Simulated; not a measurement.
# ZnS: a γ-surface

The task, for ZnS: map the stacking-fault energy over a (1 -1 1) plane.

Program: an electronic-structure code. Level of theory: DFT r2SCAN, scalar-relativistic, plane waves, PAW. These are calculated values, not measurements.

2 further runs of the same task are left out: 2 set aside as unsound or not needed. Runs told in other sessions of the task aren't counted.

## (1) The structure to begin with

It takes space group F-43m (No. 216, cubic). The conventional cell has a = 5.389 Å, b = 5.389 Å, c = 5.389 Å, α = 90.00°, β = 90.00°, γ = 90.00°. Around Zn (site symmetry -43m) lie 4 S at 2.33 Å. S (site symmetry -43m) is surrounded by 4 Zn at 2.33 Å.

As a file:

```xyz
6
Lattice="2.6945 -2.6945 0.0000 2.6945 0.0000 -2.6945 5.3890 5.3890 5.3890" Properties=species:S:1:pos:R:3 pbc="T T T"
Zn    2.6945   -2.6945    0.0000
Zn    5.3890    2.6945    2.6945
Zn    5.3890    0.0000    0.0000
S     4.0418   -1.3473   -1.3473
S     6.7363    1.3473    4.0418
S     4.0418    1.3473    1.3473
```

It is built from the cell relaxed beforehand with the same method (19.56 Å³/atom).

## (2) Zero of the scan

input.yaml

```yaml
crystal:
  lattice:
    - [2.6945131931, -2.6945131931, 0.0]
    - [2.6945131931, 0.0, -2.6945131931]
    - [5.3890263863, 5.3890263863, 5.3890263863]
  atoms:
    - { symbol: Zn, position: [1.0, 0.0, 0.0] }
    - { symbol: Zn, position: [0.3333333333, 0.3333333333, 0.6666666667] }
    - { symbol: Zn, position: [0.6666666667, 0.6666666667, 0.3333333333] }
    - { symbol: S, position: [0.6666666667, 0.6666666667, 0.0833333333] }
    - { symbol: S, position: [1.0, 0.0, 0.75] }
    - { symbol: S, position: [0.3333333333, 0.3333333333, 0.4166666667] }
basis:
  ecutwfc: 500
kpoints:
  mp_grid: { grid: [7, 7, 3] }
hamiltonian:
  xc: r2scan
scf:
  occupations: { method: gaussian, width: 0.05 }
output:
  forces: true
  stress: true
  eigenvalues: true
  write_density: true
  write_potential: true
  elf: true
  volumetric_format: npy
```

Started as:

```console
$ dft run input.yaml --threads 2 --pin off --max-ram 5120MiB --backend cpu --events-out ev --progress --plain --runs-dir out
```

Log:

```text
Warning: RAYON_NUM_THREADS=2 ignored (pool sized by the plan → 2); use --threads N
Engine: dft, x86_64-unknown-linux-gnu
Pseudopotentials: kind: paw
Pseudopotential: Zn, paw, valence charge 12, recommended cutoff 500 eV (meta_gga), Zn.paw
Pseudopotential: S, paw, valence charge 6, recommended cutoff 500 eV (meta_gga), S.paw
Functional definition: r2SCAN
  parameter k0 = 0.174
  parameter k1 = 0.065
  parameter a1 = 4.9479
  exchange = r2scan_x(k0 = k0, k1 = k1, a1 = a1)
  correlation = r2scan_c
Crystal: 6 atoms, lattice volume = 117.379 Å³
Basis set: ecut = 500 eV, 2957 PW (Γ), exchange–correlation on 120×120×288 points (64 copies of the dense FFT grid, shifted against one another)
Bands: 33, of which v1, the nominal top of the filled ones, is band 27 counted from 1 (26 counted from 0)
Symmetry: 18 space group operations
Space group: F-43m (ITA 216), of the structure as read, at distance tolerance 4.9e-5 Å
k-points: 20 of 147 (time reversal used)
Non-local potential: Zn, projectors of the file, l = 0: 2, l = 1: 2, l = 2: 3, l = 3: 1
Non-local potential: S, projectors of the file, l = 0: 2, l = 1: 2, l = 2: 2
PAW form: soft (Blöchl's): semilocal exchange-correlation on the pseudo side does not see the compensation charge
PAW frozen core: Zn, regenerated for the run's functional (the file was generated under x = pbe(κ = 0.804, μ = 0.2195149727645171), c = pbe(β = 0.06672455060314922))
PAW frozen core: S, regenerated for the run's functional (the file was generated under x = pbe(κ = 0.804, μ = 0.2195149727645171), c = pbe(β = 0.06672455060314922))
PAW one-centre angular grid: Zn, 590 points (default); XC on 261 of its mesh's 2673 points in the sphere
PAW one-centre angular grid: S, 302 points (default); XC on 160 Gauss nodes
Initial density: superposition of atomic densities (neutral atoms: chi_scale 0, normalization atom), corrected by the library's trained network
Initial wavefunctions: pseudopotential atomic-orbital guess
Functional: x = r2scan, c = r2scan; τ floored in thin density (d = 2e-4 eV/Å³)
SCF iter   1: F=—  HF=-12700.356754 eV  |F-HF|=—  |Δ(HF+E_count)|=         —  Δρ=1.55e-2  dr2=1.40e-1  dr2_τ=1.98e-2  ethr=1.77e-3  ⟨swp⟩=7.3  Hψ=3026  notcnv=0
preconditioner: auto → Resta (q_TF=auto, 2.397 Å⁻¹)  ε∞=5.8  [insulator: Δε(μ)=2.686 eV  Ē_g=11.452 eV  σ=0.050 eV  W_gap=1.00  n_scr=36 (ndim 8)  ℏωp=25.2 eV  f_vac=0.026  D(μ)=0.00/eV (n_scr^D=0)  ε∞_Penn≈5.8]
SCF iter   2: F=—  HF=-12700.355645 eV  |F-HF|=—  |Δ(HF+E_count)|=   1.11e-3  Δρ=2.34e-3  dr2=3.79e-3  dr2_τ=8.02e-4  ethr=2.60e-4  ⟨swp⟩=3.0  Hψ=1420  notcnv=0  defer=34
SCF iter   3: F=—  HF=-12700.350733 eV  |F-HF|=—  |Δ(HF+E_count)|=   4.91e-3  Δρ=3.24e-3  dr2=5.70e-3  dr2_τ=4.38e-5  ethr=7.02e-6  ⟨swp⟩=2.0  Hψ=1186  notcnv=0  defer=34
SCF iter   4: F=—  HF=-12700.350258 eV  |F-HF|=—  |Δ(HF+E_count)|=   4.75e-4  Δρ=6.68e-4  dr2=2.84e-4  dr2_τ=1.11e-5  ethr=7.02e-6  ⟨swp⟩=2.0  Hψ=1058  notcnv=0  defer=34
SCF iter   5: F=—  HF=-12700.350295 eV  |F-HF|=—  |Δ(HF+E_count)|=   3.71e-5  Δρ=1.55e-4  dr2=2.40e-5  dr2_τ=6.82e-7  ethr=5.27e-7  ⟨swp⟩=2.1  Hψ=1169  notcnv=0  defer=34
SCF iter   6: F=—  HF=-12700.350307 eV  |F-HF|=—  |Δ(HF+E_count)|=   1.15e-5  Δρ=4.60e-5  dr2=1.77e-6  dr2_τ=8.40e-9  ethr=4.44e-8  ⟨swp⟩=2.0  Hψ=1166  notcnv=0  defer=34
SCF iter   7: F=-12700.350307 eV  HF=-12700.350307 eV  |F-HF|=2.29e-8  |Δ(HF+E_count)|=   4.85e-7  Δρ=7.15e-6  dr2=6.63e-8  dr2_τ=9.27e-10  ethr=1.85e-10  ⟨swp⟩=11.3  Hψ=5103  notcnv=0
SCF 1 converged in 7 iterations: F = -12700.350307 eV  dr2 = 6.63e-8
SCF converged after 7 iterations
Free energy (F): -12700.350307 eV
Harris-Foulkes:  -12700.350307 eV  (|F-HF|=2.29e-8)
Internal energy: -12700.350307 eV  (E = F + TS)
E sigma→0 (E₀):  -12700.350307 eV
Fermi energy:    6.970389 eV
--- Per-component energies (eV) ---
  E_band       = -3.300626
  E_kinetic    = 712.686256
  E_local      = -6123.417891  (includes V_loc(G=0)·N_el)
  E_nonlocal   = 1939.767389
  E_hartree    = 2569.156322
  E_xc         = -647.407455
  E_vxc        = -444.747770  (∫ρ·V_xc dr)
  E_paw        = -7379.671980  (= ΣΔE_a)
  E_vpaw       = -1247.913632  (= ΣTr[D̂ρ^β])
  E_aug_tail   = -0.000226  (compensation charges beyond the density's cutoff)
  E_vtau       = 22.008182  (kinetic-family band-sum trace: ∫τ·v_τ [+ j·A + Jᵃ·Aᵃ] dr)
  E_ewald      = -3770.585566
  E_core_change = -0.877156  (= ΣΔE_core)
  E_smearing   = -0.000000  (= −TS)
  E_closure    = 0.000000  (closes the sum)
  Σ components = -12700.350307   (vs F -12700.350307, Δ=0.00e0)
--- Forces (eV/Å), atoms counted from 1 ---
  atom   1  Zn    -0.00015924    -0.00015924    -0.00015924
  atom   2  Zn    -0.00015924    -0.00015924    -0.00015924
  atom   3  Zn    -0.00015924    -0.00015924    -0.00015924
  atom   4  S      0.00016333     0.00016333     0.00016333
  atom   5  S      0.00016333     0.00016333     0.00016333
  atom   6  S      0.00016333     0.00016333     0.00016333
  max |Σ_I F_I| component: 1.23e-5 eV/Å
--- Stress (GPa, compression-positive) ---
        0.004759      -0.003213      -0.003213
       -0.003213       0.004759      -0.003213
       -0.003213      -0.003213       0.004759
  P = ⅓ Tr σ = 0.0048 GPa (0.048 kbar)
--- Band table (eV; the first three rows and the last of 20) ---
  k-point 0: bands = ["-8.1190", "-7.4314", "-7.4314", "-0.9125", "-0.9124", "-0.9124", "-0.8105", "-0.8105", "-0.8105", "-0.8105", "-0.7329", "-0.7329", "-0.3634", "-0.3634", "-0.3512", "-0.3512", "-0.3512", "-0.3512", "1.6435", "1.6435", "4.9181", "4.9181", "4.9181", "4.9181", "5.6183", "5.6183", "5.6183", "8.3215", "9.5854", "9.5854", "12.4829", "12.4829", "12.4829"]
  k-point 1: bands = ["-8.0224", "-7.7619", "-7.1904", "-0.9107", "-0.8944", "-0.8944", "-0.8778", "-0.8518", "-0.8518", "-0.7891", "-0.7891", "-0.3648", "-0.3648", "-0.3635", "-0.3635", "-0.3609", "-0.3352", "-0.3352", "0.4755", "3.1422", "4.7113", "4.7406", "4.7406", "5.2104", "5.2104", "5.4957", "5.4957", "8.9968", "9.4608", "9.6113", "12.3880", "12.6977", "12.6977"]
  k-point 2: bands = ["-7.9784", "-7.3360", "-7.3305", "-0.9149", "-0.8845", "-0.8821", "-0.8382", "-0.7915", "-0.7858", "-0.7604", "-0.7053", "-0.6985", "-0.3752", "-0.3716", "-0.3610", "-0.3590", "-0.3262", "-0.3210", "1.7055", "1.7060", "3.8767", "4.3288", "4.4412", "4.4619", "4.9166", "5.3477", "5.4416", "9.2396", "10.3358", "10.4733", "12.1913", "12.2212", "12.7317"]
  k-point 19: bands = ["-7.0167", "-6.9574", "-6.8478", "-0.7940", "-0.7715", "-0.7683", "-0.7122", "-0.6708", "-0.6250", "-0.4804", "-0.4726", "-0.4286", "-0.3872", "-0.3510", "-0.3321", "-0.2151", "-0.1104", "0.0138", "0.8412", "0.9317", "1.0419", "2.4922", "2.9195", "2.9352", "3.2977", "3.9160", "4.1184", "10.5984", "11.2449", "11.2644", "12.0740", "12.2530", "12.3136"]
```

It took 11 s on 2 threads of Intel Xeon Platinum 8259CL at 2.50GHz (Skylake/Cascade Lake), shared host; peak memory 0.65 GiB.

Density in a lattice plane of the grid's cell (edges 3.81 and 9.33 Å, at 0.000 of the third edge), which holds Zn and S.

Ten even steps from '0' (0.01 e/Å³) to '9' (46.19 e/Å³):
```
1000000000
0000000000
0000000000
0000000000
0000000000
0000000000
0000000000
0000000000
0000000000
0000000000
0000000000
0000000000
0000000000
0000000000
0000000000
0000000000
0000000000
0000000000
1000000000
9200000002
```
Columns run along the first of these edges and rows up along the second, over one cell in 10 and 20 even steps from the bottom left corner. Atoms in the plane (fractional): Zn at (1.00, 1.00), S at (1.00, 0.75).

ELF in the same plane.

Ten even steps from ' ' (0.00) to '@' (0.89):
```
    ....::::::....  
::::::..      ..::::
@@@@##==      ==##@@
**%%@@##::  ::##@@%%
  ==@@%%--..--%%@@==
++%%@@##::..::##@@%%
%%%%##--......--##%%
====::..........::==
        ::::::      
      --++**++--    
    ..++##%%##++..  
    ::++##%%##++::  
    ..--======--..  
    ....::::::....  
        ......      
      ..::--::..    
......==******==....
::..::++##%%##++::..
    ..==##%%##==..  
    ..::++**++::..  
```
Columns run along the first of these edges and rows up along the second, over one cell in 10 and 20 even steps from the bottom left corner. Atoms in the plane (fractional): Zn at (1.00, 1.00), S at (1.00, 0.75).

Both are smooth fields of the valence electrons: close to the nuclei they are not physical.

The highest ELF values outside the cores: 0.90 on the S–Zn line, 0.8 Å from S.

The cell is repeated 3 times, 6 atoms in all. Reference values: F = -12700.3503 eV; pressure 0.00 GPa; largest force 0.000 eV/Å; gap on the mesh 2.70 eV.

## (3) The scan: a γ-surface

The cut lies on the cell's a–b face, a (1 -1 1) plane of area 12.58 Å², between layers 2.33 Å apart (S below, Zn above); the cell is 9.3 Å thick. Vector c is tilted by p·a + q·b with the atoms' Cartesian places fixed: one unrelaxed fault per cell.

## (4) At p = 0.000, q = 0.333

input.yaml

```yaml
crystal:
  lattice:
    - [2.6945131931, -2.6945131931, 0.0]
    - [2.6945131931, 0.0, -2.6945131931]
    - [6.2871974507, 5.3890263863, 4.4908553219]
  atoms:
    - { symbol: Zn, position: [1.0, -0.2639, 0.7917] }
    - { symbol: Zn, position: [0.3333333333, 0.1805444444, 0.4583666667] }
    - { symbol: Zn, position: [0.6666666667, 0.6249888889, 0.1250333333] }
    - { symbol: S, position: [0.6666666667, 0.3749888889, 0.8750333333] }
    - { symbol: S, position: [1.0, -0.1805666667, 0.5417] }
    - { symbol: S, position: [0.3333333333, 0.2638777778, 0.2083666667] }
basis:
  ecutwfc: 500
kpoints:
  mp_grid: { grid: [7, 7, 3] }
hamiltonian:
  xc: r2scan
scf:
  occupations: { method: gaussian, width: 0.05 }
output:
  forces: true
  stress: true
  eigenvalues: true
```

Started as:

```console
$ dft run input.yaml --threads 2 --pin off --max-ram 5120MiB --backend cpu --events-out ev --progress --plain --runs-dir out
```

Log, shortened:

```text
Warning: RAYON_NUM_THREADS=2 ignored (pool sized by the plan → 2); use --threads N
[...]
[... 4 set-up lines as earlier in the session ...]
[...]
Crystal: 6 atoms, lattice volume = 117.379 Å³
[...]
  atom   3  Zn    -0.38941593    -0.15553749     0.16723284
  atom   4  S      0.71238312     0.12874046    -0.26685679
  atom   5  S     -0.08257768    -0.08977774    -0.13127455
  atom   6  S     -0.26276042     0.11510027     0.03522169
[...]
--- Stress (GPa, compression-positive) ---
       -3.329283      -1.035777       0.499257
       -1.035777       0.961020       1.868395
        0.499257       1.868395       0.356929
  P = ⅓ Tr σ = -0.6704 GPa (-6.704 kbar)
--- Band table (eV; the first three rows and the last of 74) ---
[...]
```

It took 29 s on 2 threads of Intel Xeon Platinum 8259CL at 2.50GHz (Skylake/Cascade Lake), shared host; peak memory 0.75 GiB.

## (5) p = 0.333, q = 0.333

input.yaml

```yaml
crystal:
  lattice:
    - [2.6945131931, -2.6945131931, 0.0]
    - [2.6945131931, 0.0, -2.6945131931]
    - [7.185368515, 4.4908553219, 4.4908553219]
  atoms:
    - { symbol: Zn, position: [0.7361, -0.2639, 0.7917] }
    - { symbol: Zn, position: [0.1805444444, 0.1805444444, 0.4583666667] }
    - { symbol: Zn, position: [0.6249888889, 0.6249888889, 0.1250333333] }
    - { symbol: S, position: [0.3749888889, 0.3749888889, 0.8750333333] }
    - { symbol: S, position: [0.8194333333, -0.1805666667, 0.5417] }
    - { symbol: S, position: [0.2638777778, 0.2638777778, 0.2083666667] }
basis:
  ecutwfc: 500
kpoints:
  mp_grid: { grid: [7, 7, 3] }
hamiltonian:
  xc: r2scan
scf:
  occupations: { method: gaussian, width: 0.05 }
output:
  forces: true
  stress: true
  eigenvalues: true
```

Started as:

```console
$ dft run input.yaml --threads 2 --pin off --max-ram 5120MiB --backend cpu --events-out ev --progress --plain --runs-dir out
```

Log, shortened:

```text
Warning: crystal.symmetry: narrowed to the stabiliser of the k-point mesh — unitary ops 6 → 2; excluded 4 operations that carry a point of the 7×7×3 mesh (shift [0, 0, 0]) off the mesh (the run samples exactly the mesh kpoints.mp_grid names, as under crystal.symmetry.detect: false, and [...]
Warning: RAYON_NUM_THREADS=2 ignored (pool sized by the plan → 2); use --threads N
[...]
[... 3 set-up lines as earlier in the session ...]
[...]
Fermi energy:    6.787532 eV
[...]
--- Forces (eV/Å), atoms counted from 1 ---
  atom   1  Zn    -0.07146074    -0.07136810    -0.07136810
  atom   2  Zn     0.16523974     0.16526966     0.16526966
  atom   3  Zn     0.08930784     0.08931653     0.08931653
  atom   4  S     -0.19458895    -0.19479720    -0.19479720
  atom   5  S     -0.15444005    -0.15451667    -0.15451667
  atom   6  S      0.16593163     0.16608622     0.16608622
[...]
--- Stress (GPa, compression-positive) ---
       -0.124019       1.961886       1.961886
        1.961886      -0.124885       1.961393
        1.961886       1.961393      -0.124885
  P = ⅓ Tr σ = -0.1246 GPa (-1.246 kbar)
--- Band table (eV; the first three rows and the last of 44) ---
[...]
```

Wall time 20 s (2 threads of Intel Xeon Platinum 8259CL at 2.50GHz (Skylake/Cascade Lake), shared host); peak memory 0.69 GiB.

## (6) At p = 0.667, q = 0.667

input.yaml

```yaml
crystal:
  lattice:
    - [2.6945131931, -2.6945131931, 0.0]
    - [2.6945131931, 0.0, -2.6945131931]
    - [8.9817106438, 3.5926842576, 3.5926842576]
  atoms:
    - { symbol: Zn, position: [0.4722, -0.5278, 0.7917] }
    - { symbol: Zn, position: [0.0277555556, 0.0277555556, 0.4583666667] }
    - { symbol: Zn, position: [0.5833111111, 0.5833111111, 0.1250333333] }
    - { symbol: S, position: [0.0833111111, 0.0833111111, 0.8750333333] }
    - { symbol: S, position: [0.6388666667, -0.3611333333, 0.5417] }
    - { symbol: S, position: [0.1944222222, 0.1944222222, 0.2083666667] }
basis:
  ecutwfc: 500
kpoints:
  mp_grid: { grid: [7, 7, 3] }
hamiltonian:
  xc: r2scan
scf:
  occupations: { method: gaussian, width: 0.05 }
output:
  forces: true
  stress: true
  eigenvalues: true
  write_density: true
  write_potential: true
  elf: true
  volumetric_format: npy
```

Started as:

```console
$ dft run input.yaml --threads 2 --pin off --max-ram 5120MiB --backend cpu --events-out ev --progress --plain --runs-dir out
```

Log, shortened:

```text
[...]
SCF converged after 8 iterations
Free energy (F): -12699.636880 eV
[...]
E sigma→0 (E₀):  -12699.636880 eV
Fermi energy:    6.873894 eV
[...]
--- Forces (eV/Å), atoms counted from 1 ---
  atom   1  Zn     0.00470554     0.00472052     0.00472052
  atom   2  Zn     0.16813006     0.16817048     0.16817048
  atom   3  Zn     0.02260910     0.02260962     0.02260962
  atom   4  S      0.24258168     0.24264472     0.24264472
  atom   5  S     -0.18425498    -0.18427785    -0.18427785
  atom   6  S     -0.25375866    -0.25385437    -0.25385437
[...]
--- Stress (GPa, compression-positive) ---
       -1.150348       0.612567       0.612567
        0.612567      -1.150563       0.612147
        0.612567       0.612147      -1.150563
  P = ⅓ Tr σ = -1.1505 GPa (-11.505 kbar)
--- Band table (eV; the first three rows and the last of 44) ---
[...]
```

It took 22 s on 2 threads of Intel Xeon Platinum 8259CL at 2.50GHz (Skylake/Cascade Lake), shared host; peak memory 0.71 GiB.

The maps below are laid out on this run's own conventional cell (a, b, c = 3.811, 3.811, 28.002 Å).

Density in a lattice plane of the grid's cell (edges 3.81 and 28.00 Å, at 0.333 of the third edge), which holds Zn and S.

Values in e/Å³, 12 rows by 6 columns:
```
0.13 0.21 0.13 0.04 0.02 0.04
0.28 0.32 0.29 0.89 8.27 0.98
0.19 0.07 0.20 0.93 0.98 0.91
0.07 0.10 0.07 0.04 0.04 0.04
0.13 0.09 0.13 0.88 8.22 0.96
0.28 0.17 0.29 1.01 0.89 0.99
0.20 0.35 0.19 0.05 0.02 0.05
0.07 0.05 0.07 0.19 0.31 0.19
0.13 0.15 0.13 0.20 0.29 0.20
0.29 0.53 0.28 0.07 0.03 0.07
0.19 0.27 0.19 0.12 0.13 0.12
0.07 0.09 0.07 0.08 0.11 0.08
```
Columns run along the first of these edges and rows up along the second, over one cell in 6 and 12 even steps from the bottom left corner. Atoms in the plane (fractional): Zn at (0.67, 0.60), Zn at (0.67, 0.82), Zn at (0.67, 0.04), S at (0.67, 0.29), S at (0.67, 0.51), S at (0.67, 0.74).

ELF in the same plane.

Ten even steps from '0' (0.00) to '9' (0.86):
```
676101
111000
786121
111101
606959
212887
575101
364101
202797
515949
121000
686101
111131
616919
212786
575000
333101
353000
474101
121000
```
Columns run along the first of these edges and rows up along the second, over one cell in 6 and 20 even steps from the bottom left corner. Atoms in the plane (fractional): Zn at (0.67, 0.60), Zn at (0.67, 0.82), Zn at (0.67, 0.04), S at (0.67, 0.29), S at (0.67, 0.51), S at (0.67, 0.74).

Both are smooth fields of the valence electrons: close to the nuclei they are not physical.

Maxima of ELF outside the ion cores: 0.90 beside S, off the lines to its neighbours, 0.8 Å from S; 0.90 in the shell around S, 0.8 Å from S; 0.90 on the S–Zn line, 0.8 Å from S.

## (7) At p = 0.000, q = 0.167

input.yaml

```yaml
crystal:
  lattice:
    - [2.6945131931, -2.6945131931, 0.0]
    - [2.6945131931, 0.0, -2.6945131931]
    - [5.8381119185, 5.3890263863, 4.9399408541]
  atoms:
    - { symbol: Zn, position: [1.0, -0.13195, 0.7917] }
    - { symbol: Zn, position: [0.3333333333, 0.2569388889, 0.4583666667] }
    - { symbol: Zn, position: [0.6666666667, 0.6458277778, 0.1250333333] }
    - { symbol: S, position: [0.6666666667, 0.5208277778, 0.8750333333] }
    - { symbol: S, position: [1.0, -0.0902833333, 0.5417] }
    - { symbol: S, position: [0.3333333333, 0.2986055556, 0.2083666667] }
basis:
  ecutwfc: 500
kpoints:
  mp_grid: { grid: [7, 7, 3] }
hamiltonian:
  xc: r2scan
scf:
  occupations: { method: gaussian, width: 0.05 }
output:
  forces: true
  stress: true
  eigenvalues: true
  write_density: true
  write_potential: true
  elf: true
  volumetric_format: npy
```

Started as:

```console
$ dft run input.yaml --threads 2 --pin off --max-ram 5120MiB --backend cpu --events-out ev --progress --plain --runs-dir out
```

Log, shortened:

```text
Warning: RAYON_NUM_THREADS=2 ignored (pool sized by the plan → 2); use --threads N
[...]
[... 4 set-up lines as earlier in the session ...]
[...]
Crystal: 6 atoms, lattice volume = 117.379 Å³
[...]
  atom   3  Zn    -0.26132650    -0.11974627     0.03944331
  atom   4  S      0.47814735     0.12360513    -0.19443515
  atom   5  S     -0.01010470    -0.02587153    -0.05324373
  atom   6  S     -0.16795245     0.02858680     0.10058406
[...]
--- Stress (GPa, compression-positive) ---
       -1.804548      -1.133815      -0.019582
       -1.133815       0.153423       1.064525
       -0.019582       1.064525       0.724373
  P = ⅓ Tr σ = -0.3089 GPa (-3.089 kbar)
--- Band table (eV; the first three rows and the last of 74) ---
[...]
```

It took 40 s on 2 threads of Intel Xeon Platinum 8259CL at 2.50GHz (Skylake/Cascade Lake), shared host; peak memory 0.82 GiB.

Density in a lattice plane of the grid's cell (edges 3.81 and 9.36 Å, at 0.333 of the third edge), which holds Zn and S.

Ten even steps from ' ' (0.01 e/Å³) to '@' (28.59 e/Å³):
```
                    
                    
                    
                    
                    
                    
                    
                    
                    
    ::::            
    ##@@..          
      ..            
                    
                    
                    
                    
                    
                    
                    
                    
```
Columns run along the first of these edges and rows up along the second, over one cell in 10 and 20 even steps from the bottom left corner. Atoms in the plane (fractional): Zn at (0.26, 0.46), S at (0.30, 0.21).

ELF in the same plane.

Ten even steps from ' ' (0.00) to '@' (0.88):
```
        ..==****++--
..      ::**%%%%##++
::      ::++######++
..      ..--======--
..        ..::::::..
            ......  
..        ..::----::
--........--******++
--..::::..--##%%%%##
::..    ..::**%%%%**
..        ..--++++--
....    ............
::--------::..      
++%%@@@@@@##==    ..
##@@##++##@@##::  --
%%@@==  ==@@%%--..--
**@@@@##%%@@##::....
--##%%%%%%##--......
..::----::..........
            ::::::..
```
Columns run along the first of these edges and rows up along the second, over one cell in 10 and 20 even steps from the bottom left corner. Atoms in the plane (fractional): Zn at (0.26, 0.46), S at (0.30, 0.21).

Both are smooth fields of the valence electrons: close to the nuclei they are not physical.

The highest ELF values outside the cores: 0.90 on the S–Zn line, 0.8 Å from S.

[end of part 1 of 2]
